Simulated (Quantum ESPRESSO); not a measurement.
BIr under changes of volume

One of the cells (10.832 Å³/atom); the others are scaled copies at fixed shape and fractional positions:

```
Ir B
1.0
     3.04211    0.00000    0.00000
    -1.52105    2.63454    0.00000
     0.00000    0.00000    2.70297
Ir B
1 1
Direct
  0.66667 0.33333 0.00000
  0.00000 0.00000 0.50000
```

The cell comes from a database or a generator and needn't be the stable form of this composition.

| Property | Result |
| --- | --- |
| Program | Quantum ESPRESSO 7.5 |
| Functional | LDA |
| Potentials or basis | GBRV 1.5 LDA |
| Cutoff | 612 eV |
| Density cutoff | 4898 eV |
| k mesh | 10 × 10 × 10 |
| Occupations | fermi-dirac, width 0.05 eV |
| Spin | no spin polarisation |

```tsv
volume (Å³/atom)	energy over the lowest point (meV/atom)	pressure (GPa)
10.182	?	?
10.398	0.00	3.3
10.615	0.43	-3.9
10.832	9.98	-10.3
11.048	27.70	-16.0
11.265	52.72	-21.1
11.481	84.26	-25.6
```

Task: What does the run at 10.182 Å³/atom give?

Result: Energy over the lowest point 9.83 meV/atom; pressure 11.3 GPa.

Worked out: A Birch-Murnaghan fit of order 3 (a polynomial in V^(-2/3)) to the other rows has its minimum at 10.50 Å³/atom with B0 = V·E''(V) = 346 GPa and B' = 4.3 at fixed shape and positions, which overstates the stiffness. It gives 9.71 meV/atom at 10.182 Å³/atom, against the run's 9.83, and -dE/dV = 11.2 GPa, against 11.3.

Energies are extrapolated to zero smearing.

Run times: 7 timed runs behind this (LDA single point; inputs of 2 atoms) took 4.3 to 5.3 s of wall time each (median 4.7 s), on 2 MPI ranks of AMD EPYC 9R45 (Zen 5). Launch command: `OMP_NUM_THREADS=1 mpirun -n 2 pw.x -nk 2 -in pw.in > pw.out`. The hosts were shared, so the times are rough.
